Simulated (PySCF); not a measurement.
# From one method to the next for InCl

Starting from one script, swap the method and compare what comes out for InCl.

Program: PySCF 2.14.0. Level of theory: each script names its method and basis. These are calculated values, not measurements.

1 further run of the same task is left out (for a known fault of the program).

## Step 1: Starting geometry

InCl: 2 atoms, charge 0, spin multiplicity 1.

Bond lengths: In1–Cl2 2.124 Å.

## Step 2: The base run

Input file input.py:

```python
from pyscf import gto, scf

mol = gto.M(
    atom='In 0 0 0; Cl 0 0 2.124',
    basis='def2-svpd',
    ecp={'In': 'def2-svpd'},
    charge=0,
    spin=0,
    verbose=4,
)
mf = scf.RHF(mol)
mf.kernel()
mf.mulliken_pop()
mf.dip_moment()
print('orbital energies (hartree):', mf.mo_energy[..., max(0, mol.nelec[1]-3):mol.nelec[0]+3].round(4))
```

Launch:

```
python input.py
```

Standard output, shortened:

```text
[lines on the frontier levels of each cycle are left out]
PySCF version 2.14.0

[INPUT] verbose = 4
[INPUT] num. atoms = 2
[INPUT] num. electrons = 38
[INPUT] charge = 0
[INPUT] spin (= nelec alpha-beta = 2S) = 0
[INPUT] symmetry False subgroup None
[INPUT] Mole.unit = angstrom
[INPUT] Symbol           X                Y                Z      unit          X                Y                Z       unit  Magmom
[INPUT]  1 In     0.000000000000   0.000000000000   0.000000000000 AA    0.000000000000   0.000000000000   0.000000000000 Bohr   0.0
[INPUT]  2 Cl     0.000000000000   0.000000000000   2.124000000000 AA    0.000000000000   0.000000000000   4.013778288576 Bohr   0.0

nuclear repulsion = 88.9436272591525
number of shells = 23
number of NR pGTOs = 112
number of NR cGTOs = 59
basis = def2-svpd
ecp = {'In': 'def2-svpd'}

******** <class 'pyscf.scf.hf.RHF'> ********
method = RHF
initial guess = minao
damping factor = 0
level_shift factor = 0
DIIS = <class 'pyscf.scf.diis.CDIIS'>
diis_start_cycle = 1
diis_space = 8
diis_damp = 0
SCF conv_tol = 1e-09
SCF conv_tol_grad = None
SCF max_cycles = 50
direct_scf = True
direct_scf_tol = 1e-13
Set gradient conv threshold to 3.16228e-05
Initial guess from minao.
init E= -627.183543885643
cycle= 1 E= -648.310963711303  delta_E= -21.1  |g|= 1.18  |ddm|= 12.4
cycle= 2 E= -648.596860845776  delta_E= -0.286  |g|= 0.439  |ddm|= 4.15
cycle= 3 E= -648.624793121317  delta_E= -0.0279  |g|= 0.0273  |ddm|= 0.589
cycle= 4 E= -648.625284503987  delta_E= -0.000491  |g|= 0.00958  |ddm|= 0.114
cycle= 5 E= -648.625339978454  delta_E= -5.55e-05  |g|= 0.00315  |ddm|= 0.032
cycle= 6 E= -648.625349764707  delta_E= -9.79e-06  |g|= 0.000625  |ddm|= 0.0189
cycle= 7 E= -648.625350097852  delta_E= -3.33e-07  |g|= 0.000206  |ddm|= 0.00325
cycle= 8 E= -648.625350138851  delta_E= -4.1e-08  |g|= 3.89e-05  |ddm|= 0.00115
cycle= 9 E= -648.625350140048  delta_E= -1.2e-09  |g|= 7.01e-06  |ddm|= 0.000138
cycle= 10 E= -648.625350140097  delta_E= -4.89e-11  |g|= 8.95e-07  |ddm|= 4.42e-05
Extra cycle  E= -648.6253501401  delta_E= -2.73e-12  |g|= 3.2e-07  |ddm|= 4.36e-06
converged SCF energy = -648.6253501401
 ** Mulliken pop  **
pop of  0 In 4s           2.59566
pop of  0 In 5s          -0.60047
pop of  0 In 6s           1.01956
pop of  0 In 7s           0.77784
pop of  0 In 8s           0.01632
pop of  0 In 4px          1.08358
pop of  0 In 4py          1.08358
pop of  0 In 4pz          1.06895
pop of  0 In 5px          0.91234
pop of  0 In 5py          0.91234
pop of  0 In 5pz          0.93202
pop of  0 In 6px          0.05122
pop of  0 In 6py          0.05122
pop of  0 In 6pz          0.35051
pop of  0 In 7px         -0.00702
pop of  0 In 7py         -0.00702
pop of  0 In 7pz          0.06662
pop of  0 In 4dxy         1.94485
pop of  0 In 4dyz         1.94597
pop of  0 In 4dz^2        1.94339
pop of  0 In 4dxz         1.94597
pop of  0 In 4dx2-y2      1.94485
pop of  0 In 5dxy         0.05546
pop of  0 In 5dyz         0.07080
pop of  0 In 5dz^2        0.07093
pop of  0 In 5dxz         0.07080
pop of  0 In 5dx2-y2      0.05546
pop of  0 In 6dxy        -0.00042
pop of  0 In 6dyz        -0.00896
pop of  0 In 6dz^2       -0.00056
pop of  0 In 6dxz        -0.00896
pop of  0 In 6dx2-y2     -0.00042
pop of  1 Cl 1s           1.99942
pop of  1 Cl 2s           1.99125
pop of  1 Cl 3s           1.20578
pop of  1 Cl 4s           0.73189
pop of  1 Cl 5s           0.07637
pop of  1 Cl 2px          1.98083
pop of  1 Cl 2py          1.98083
pop of  1 Cl 2pz          1.97980
pop of  1 Cl 3px          0.70761
pop of  1 Cl 3py          0.70761
pop of  1 Cl 3pz          0.69075
pop of  1 Cl 4px          1.14959
pop of  1 Cl 4py          1.14959
pop of  1 Cl 4pz          1.03513
pop of  1 Cl 5px          0.10404
pop of  1 Cl 5py          0.10404
pop of  1 Cl 5pz          0.03124
pop of  1 Cl 3dxy         0.00003
pop of  1 Cl 3dyz         0.00373
pop of  1 Cl 3dz^2        0.00972
pop of  1 Cl 3dxz         0.00373
pop of  1 Cl 3dx2-y2      0.00003
pop of  1 Cl 4dxy         0.00008
pop of  1 Cl 4dyz         0.00629
pop of  1 Cl 4dz^2        0.00785
pop of  1 Cl 4dxz         0.00629
pop of  1 Cl 4dx2-y2      0.00008
 ** Mulliken atomic charges  **
charge of    0In =      0.66360
charge of    1Cl =     -0.66360
Dipole moment(X, Y, Z, Debye): -0.00000,  0.00000, -1.28925
orbital energies (hartree): [-0.4658 -0.4658 -0.3173  0.033   0.033   0.0541]
```

Run time: 1.1 s. Hardware: 1 thread, shared host.

It gives: E(SCF) = -648.625350 Eh, 10 cycles, μ = 1.29 D.

The bond length is a typed value, not an optimised one.

## Step 3: UHF

Edit 1 changes SCF type: RHF → UHF.

Input file input.py:

```python
from pyscf import gto, scf

mol = gto.M(
    atom='In 0 0 0; Cl 0 0 2.124',
    basis='def2-svpd',
    ecp={'In': 'def2-svpd'},
    charge=0,
    spin=0,
    verbose=4,
)
mf = scf.UHF(mol)
mf.kernel()
mf.mulliken_pop()
mf.dip_moment()
print('orbital energies (hartree):', [e[max(0, n-3):n+3].round(4) for e, n in zip(mf.mo_energy, mol.nelec)])
```

Launch:

```
python input.py
```

Standard output:

```text
[... 20 set-up lines left out, the same as in an earlier log ...]
******** <class 'pyscf.scf.uhf.UHF'> ********
method = UHF
[... 12 set-up lines left out, the same as in an earlier log ...]
number electrons alpha = 19  beta = 19
[... 1 set-up line left out, the same as in an earlier log ...]
init E= -627.543918031065
[... the frontier-level lines of each cycle are left out ...]
cycle= 1 E= -648.327967259293  delta_E= -20.8  |g|= 0.824  |ddm|= 8.66
cycle= 2 E= -648.597292204052  delta_E= -0.269  |g|= 0.306  |ddm|= 2.74
cycle= 3 E= -648.6247472986  delta_E= -0.0275  |g|= 0.0206  |ddm|= 0.423
cycle= 4 E= -648.625265091659  delta_E= -0.000518  |g|= 0.00727  |ddm|= 0.0734
cycle= 5 E= -648.625331009263  delta_E= -6.59e-05  |g|= 0.00267  |ddm|= 0.0226
cycle= 6 E= -648.6253478005  delta_E= -1.68e-05  |g|= 0.000863  |ddm|= 0.0149
cycle= 7 E= -648.625349636665  delta_E= -1.84e-06  |g|= 0.000386  |ddm|= 0.00336
cycle= 8 E= -648.625350090851  delta_E= -4.54e-07  |g|= 0.000117  |ddm|= 0.00171
cycle= 9 E= -648.625350134076  delta_E= -4.32e-08  |g|= 4.11e-05  |ddm|= 0.000592
cycle= 10 E= -648.625350139549  delta_E= -5.47e-09  |g|= 1.15e-05  |ddm|= 0.00027
cycle= 11 E= -648.62535013996  delta_E= -4.11e-10  |g|= 5.76e-06  |ddm|= 5.79e-05
Extra cycle  E= -648.625350140039  delta_E= -7.88e-11  |g|= 3.72e-06  |ddm|= 2.03e-05
converged SCF energy = -648.625350140039  <S^2> = 6.6992101e-10  2S+1 = 1
 ** Mulliken pop       alpha | beta **
pop of  0 In 4s        1.29783 | 1.29783
pop of  0 In 5s       -0.30024 | -0.30024
pop of  0 In 6s        0.50978 | 0.50978
pop of  0 In 7s        0.38892 | 0.38892
pop of  0 In 8s        0.00816 | 0.00816
pop of  0 In 4px       0.54179 | 0.54179
pop of  0 In 4py       0.54179 | 0.54179
pop of  0 In 4pz       0.53448 | 0.53448
pop of  0 In 5px       0.45617 | 0.45617
pop of  0 In 5py       0.45617 | 0.45617
pop of  0 In 5pz       0.46601 | 0.46601
pop of  0 In 6px       0.02561 | 0.02561
pop of  0 In 6py       0.02561 | 0.02561
pop of  0 In 6pz       0.17526 | 0.17525
pop of  0 In 7px      -0.00351 | -0.00351
pop of  0 In 7py      -0.00351 | -0.00351
pop of  0 In 7pz       0.03331 | 0.03331
pop of  0 In 4dxy      0.97243 | 0.97243
pop of  0 In 4dyz      0.97299 | 0.97299
pop of  0 In 4dz^2     0.97169 | 0.97170
pop of  0 In 4dxz      0.97299 | 0.97299
pop of  0 In 4dx2-y2    0.97243 | 0.97243
pop of  0 In 5dxy      0.02773 | 0.02773
pop of  0 In 5dyz      0.03540 | 0.03540
pop of  0 In 5dz^2     0.03547 | 0.03547
pop of  0 In 5dxz      0.03540 | 0.03540
pop of  0 In 5dx2-y2    0.02773 | 0.02773
pop of  0 In 6dxy     -0.00021 | -0.00021
pop of  0 In 6dyz     -0.00448 | -0.00448
pop of  0 In 6dz^2    -0.00028 | -0.00028
pop of  0 In 6dxz     -0.00448 | -0.00448
pop of  0 In 6dx2-y2   -0.00021 | -0.00021
pop of  1 Cl 1s        0.99971 | 0.99971
pop of  1 Cl 2s        0.99563 | 0.99563
pop of  1 Cl 3s        0.60289 | 0.60289
pop of  1 Cl 4s        0.36595 | 0.36594
pop of  1 Cl 5s        0.03818 | 0.03818
pop of  1 Cl 2px       0.99041 | 0.99041
pop of  1 Cl 2py       0.99041 | 0.99041
pop of  1 Cl 2pz       0.98990 | 0.98990
pop of  1 Cl 3px       0.35380 | 0.35381
pop of  1 Cl 3py       0.35380 | 0.35381
pop of  1 Cl 3pz       0.34537 | 0.34538
pop of  1 Cl 4px       0.57479 | 0.57479
pop of  1 Cl 4py       0.57479 | 0.57479
pop of  1 Cl 4pz       0.51756 | 0.51757
pop of  1 Cl 5px       0.05202 | 0.05202
pop of  1 Cl 5py       0.05202 | 0.05202
pop of  1 Cl 5pz       0.01562 | 0.01562
pop of  1 Cl 3dxy      0.00002 | 0.00002
pop of  1 Cl 3dyz      0.00187 | 0.00187
pop of  1 Cl 3dz^2     0.00486 | 0.00486
pop of  1 Cl 3dxz      0.00187 | 0.00187
pop of  1 Cl 3dx2-y2    0.00002 | 0.00002
pop of  1 Cl 4dxy      0.00004 | 0.00004
pop of  1 Cl 4dyz      0.00314 | 0.00314
pop of  1 Cl 4dz^2     0.00393 | 0.00393
pop of  1 Cl 4dxz      0.00314 | 0.00314
pop of  1 Cl 4dx2-y2    0.00004 | 0.00004
In total            19.00000 | 19.00000
 ** Mulliken atomic charges   ( Nelec_alpha | Nelec_beta ) **
charge of  0In =      0.66360  (    10.16820     10.16820 )
charge of  1Cl =     -0.66360  (     8.83180      8.83180 )
Dipole moment(X, Y, Z, Debye): -0.00000,  0.00000, -1.28927
orbital energies (hartree): [array([-0.4658, -0.4658, -0.3173,  0.033 ,  0.033 ,  0.0541]), array([-0.4658, -0.4658, -0.3173,  0.033 ,  0.033 ,  0.0541])]
```

Wall time 1.1 s (1 thread, shared host).

This run: E(SCF) = -648.625350 Eh (no change), 11 cycles, μ = 1.29 D.

## Step 4: Bp86 (RKS)

Edit 2 changes functional: none (Hartree–Fock) → bp86; SCF type: RHF → RKS.

input.py: that of step 2 with these lines changed.

```diff
@@ -1,2 +1,2 @@
-from pyscf import gto, scf
+from pyscf import gto, dft
 
@@ -10,3 +10,3 @@
 )
-mf = scf.RHF(mol)
+mf = dft.RKS(mol, xc='bp86')
 mf.kernel()
```

Launch:

```
python input.py
```

Standard output:

```text
[... 20 set-up lines left out, the same as in an earlier log ...]
******** <class 'pyscf.dft.rks.RKS'> ********
method = RKS
[... 12 set-up lines left out, the same as in an earlier log ...]
XC library pyscf.dft.libxc version 7.0.0
    S. Lehtola, C. Steigemann, M. J.T. Oliveira, and M. A.L. Marques.,  SoftwareX 7, 1–5 (2018)
XC functionals = bp86
    A. D. Becke.,  Phys. Rev. A 38, 3098 (1988)
    J. P. Perdew.,  Phys. Rev. B 33, 8822 (1986)
radial grids:
    Treutler-Ahlrichs [JCP 102, 346 (1995); DOI:10.1063/1.469408] (M4) radial grids
[... 1 set-up line left out, the same as in an earlier log ...]
becke partition: Becke, JCP 88, 2547 (1988); DOI:10.1063/1.454033
pruning grids: <function nwchem_prune>
grids dens level: 3
symmetrized grids: False
atomic radii adjust function: <function treutler_atomic_radii_adjust>
small_rho_cutoff = 0
[... 2 set-up lines left out, the same as in an earlier log ...]
tot grids = 40760
init E= -629.663456144417
  HOMO = -0.709240445570439  LUMO = -0.57095586037533  gap/eV = 3.76292
cycle= 1 E= -649.428441648969  delta_E= -19.8  |g|=  2.1  |ddm|=   14
  HOMO = -0.052237263350521  LUMO = -0.00520113752284618  gap/eV = 1.27992
cycle= 2 E= -646.409085786169  delta_E= 3.02  |g|= 4.43  |ddm|= 12.3
  HOMO = -0.248525254133888  LUMO = -0.0882636107366424  gap/eV = 4.36094
cycle= 3 E= -650.384408492717  delta_E= -3.98  |g|= 0.254  |ddm|= 9.92
  HOMO = -0.202043246608085  LUMO = -0.0719215208774376  gap/eV = 3.54079
cycle= 4 E= -650.392352091274  delta_E= -0.00794  |g|= 0.203  |ddm|= 0.727
  HOMO = -0.220178156796869  LUMO = -0.0791528234779892  gap/eV = 3.83749
cycle= 5 E= -650.403387795224  delta_E= -0.011  |g|= 0.0406  |ddm|= 0.301
  HOMO = -0.223612907217635  LUMO = -0.081876322858749  gap/eV = 3.85685
cycle= 6 E= -650.40413717682  delta_E= -0.000749  |g|= 0.00727  |ddm|= 0.106
  HOMO = -0.224584805557079  LUMO = -0.0827832510518699  gap/eV = 3.85862
cycle= 7 E= -650.404153982971  delta_E= -1.68e-05  |g|= 0.00229  |ddm|= 0.0136
  HOMO = -0.22444087634225  LUMO = -0.0826617919495772  gap/eV = 3.85801
cycle= 8 E= -650.40415584919  delta_E= -1.87e-06  |g|= 0.000159  |ddm|= 0.00305
  HOMO = -0.224421861015834  LUMO = -0.0826405357204587  gap/eV = 3.85807
cycle= 9 E= -650.404155856871  delta_E= -7.68e-09  |g|= 8.63e-06  |ddm|= 0.000391
  HOMO = -0.224423043700703  LUMO = -0.0826417519445065  gap/eV = 3.85807
cycle= 10 E= -650.404155856892  delta_E= -2.17e-11  |g|= 4.72e-07  |ddm|= 3.77e-05
  HOMO = -0.224422952686048  LUMO = -0.0826416256400267  gap/eV = 3.85807
Extra cycle  E= -650.404155856893  delta_E= -6.82e-13  |g|= 5.01e-07  |ddm|= 2.08e-06
converged SCF energy = -650.404155856893
 ** Mulliken pop  **
pop of  0 In 4s           2.60522
pop of  0 In 5s          -0.60093
pop of  0 In 6s           1.30860
pop of  0 In 7s           0.52611
pop of  0 In 8s          -0.00596
pop of  0 In 4px          1.08358
pop of  0 In 4py          1.08358
pop of  0 In 4pz          1.07019
pop of  0 In 5px          0.91632
pop of  0 In 5py          0.91632
pop of  0 In 5pz          0.93371
pop of  0 In 6px          0.08145
pop of  0 In 6py          0.08145
pop of  0 In 6pz          0.37786
pop of  0 In 7px          0.00214
pop of  0 In 7py          0.00214
pop of  0 In 7pz          0.03681
pop of  0 In 4dxy         1.92039
pop of  0 In 4dyz         1.92126
pop of  0 In 4dz^2        1.91977
pop of  0 In 4dxz         1.92126
pop of  0 In 4dx2-y2      1.92039
pop of  0 In 5dxy         0.08021
pop of  0 In 5dyz         0.09814
pop of  0 In 5dz^2        0.09718
pop of  0 In 5dxz         0.09814
pop of  0 In 5dx2-y2      0.08021
pop of  0 In 6dxy        -0.00069
pop of  0 In 6dyz        -0.00799
pop of  0 In 6dz^2       -0.00114
pop of  0 In 6dxz        -0.00799
pop of  0 In 6dx2-y2     -0.00069
pop of  1 Cl 1s           1.99935
pop of  1 Cl 2s           1.98210
pop of  1 Cl 3s           1.29660
pop of  1 Cl 4s           0.62897
pop of  1 Cl 5s           0.14878
pop of  1 Cl 2px          1.97594
pop of  1 Cl 2py          1.97594
pop of  1 Cl 2pz          1.97480
pop of  1 Cl 3px          0.72862
pop of  1 Cl 3py          0.72862
pop of  1 Cl 3pz          0.71729
pop of  1 Cl 4px          1.08376
pop of  1 Cl 4py          1.08376
pop of  1 Cl 4pz          0.92795
pop of  1 Cl 5px          0.10748
pop of  1 Cl 5py          0.10748
pop of  1 Cl 5pz          0.03756
pop of  1 Cl 3dxy         0.00004
pop of  1 Cl 3dyz         0.00381
pop of  1 Cl 3dz^2        0.01172
pop of  1 Cl 3dxz         0.00381
pop of  1 Cl 3dx2-y2      0.00004
pop of  1 Cl 4dxy         0.00005
pop of  1 Cl 4dyz         0.00549
pop of  1 Cl 4dz^2        0.00744
pop of  1 Cl 4dxz         0.00549
pop of  1 Cl 4dx2-y2      0.00005
 ** Mulliken atomic charges  **
charge of    0In =      0.54297
charge of    1Cl =     -0.54297
Dipole moment(X, Y, Z, Debye): -0.00000, -0.00000, -1.45394
orbital energies (hartree): [-0.2968 -0.2968 -0.2244 -0.0826 -0.0826 -0.002 ]
```

Wall time 2.5 s (1 thread, shared host).

Outcome: E(SCF) = -650.404156 Eh, 10 cycles, μ = 1.45 D.

[end of part 1 of 2]
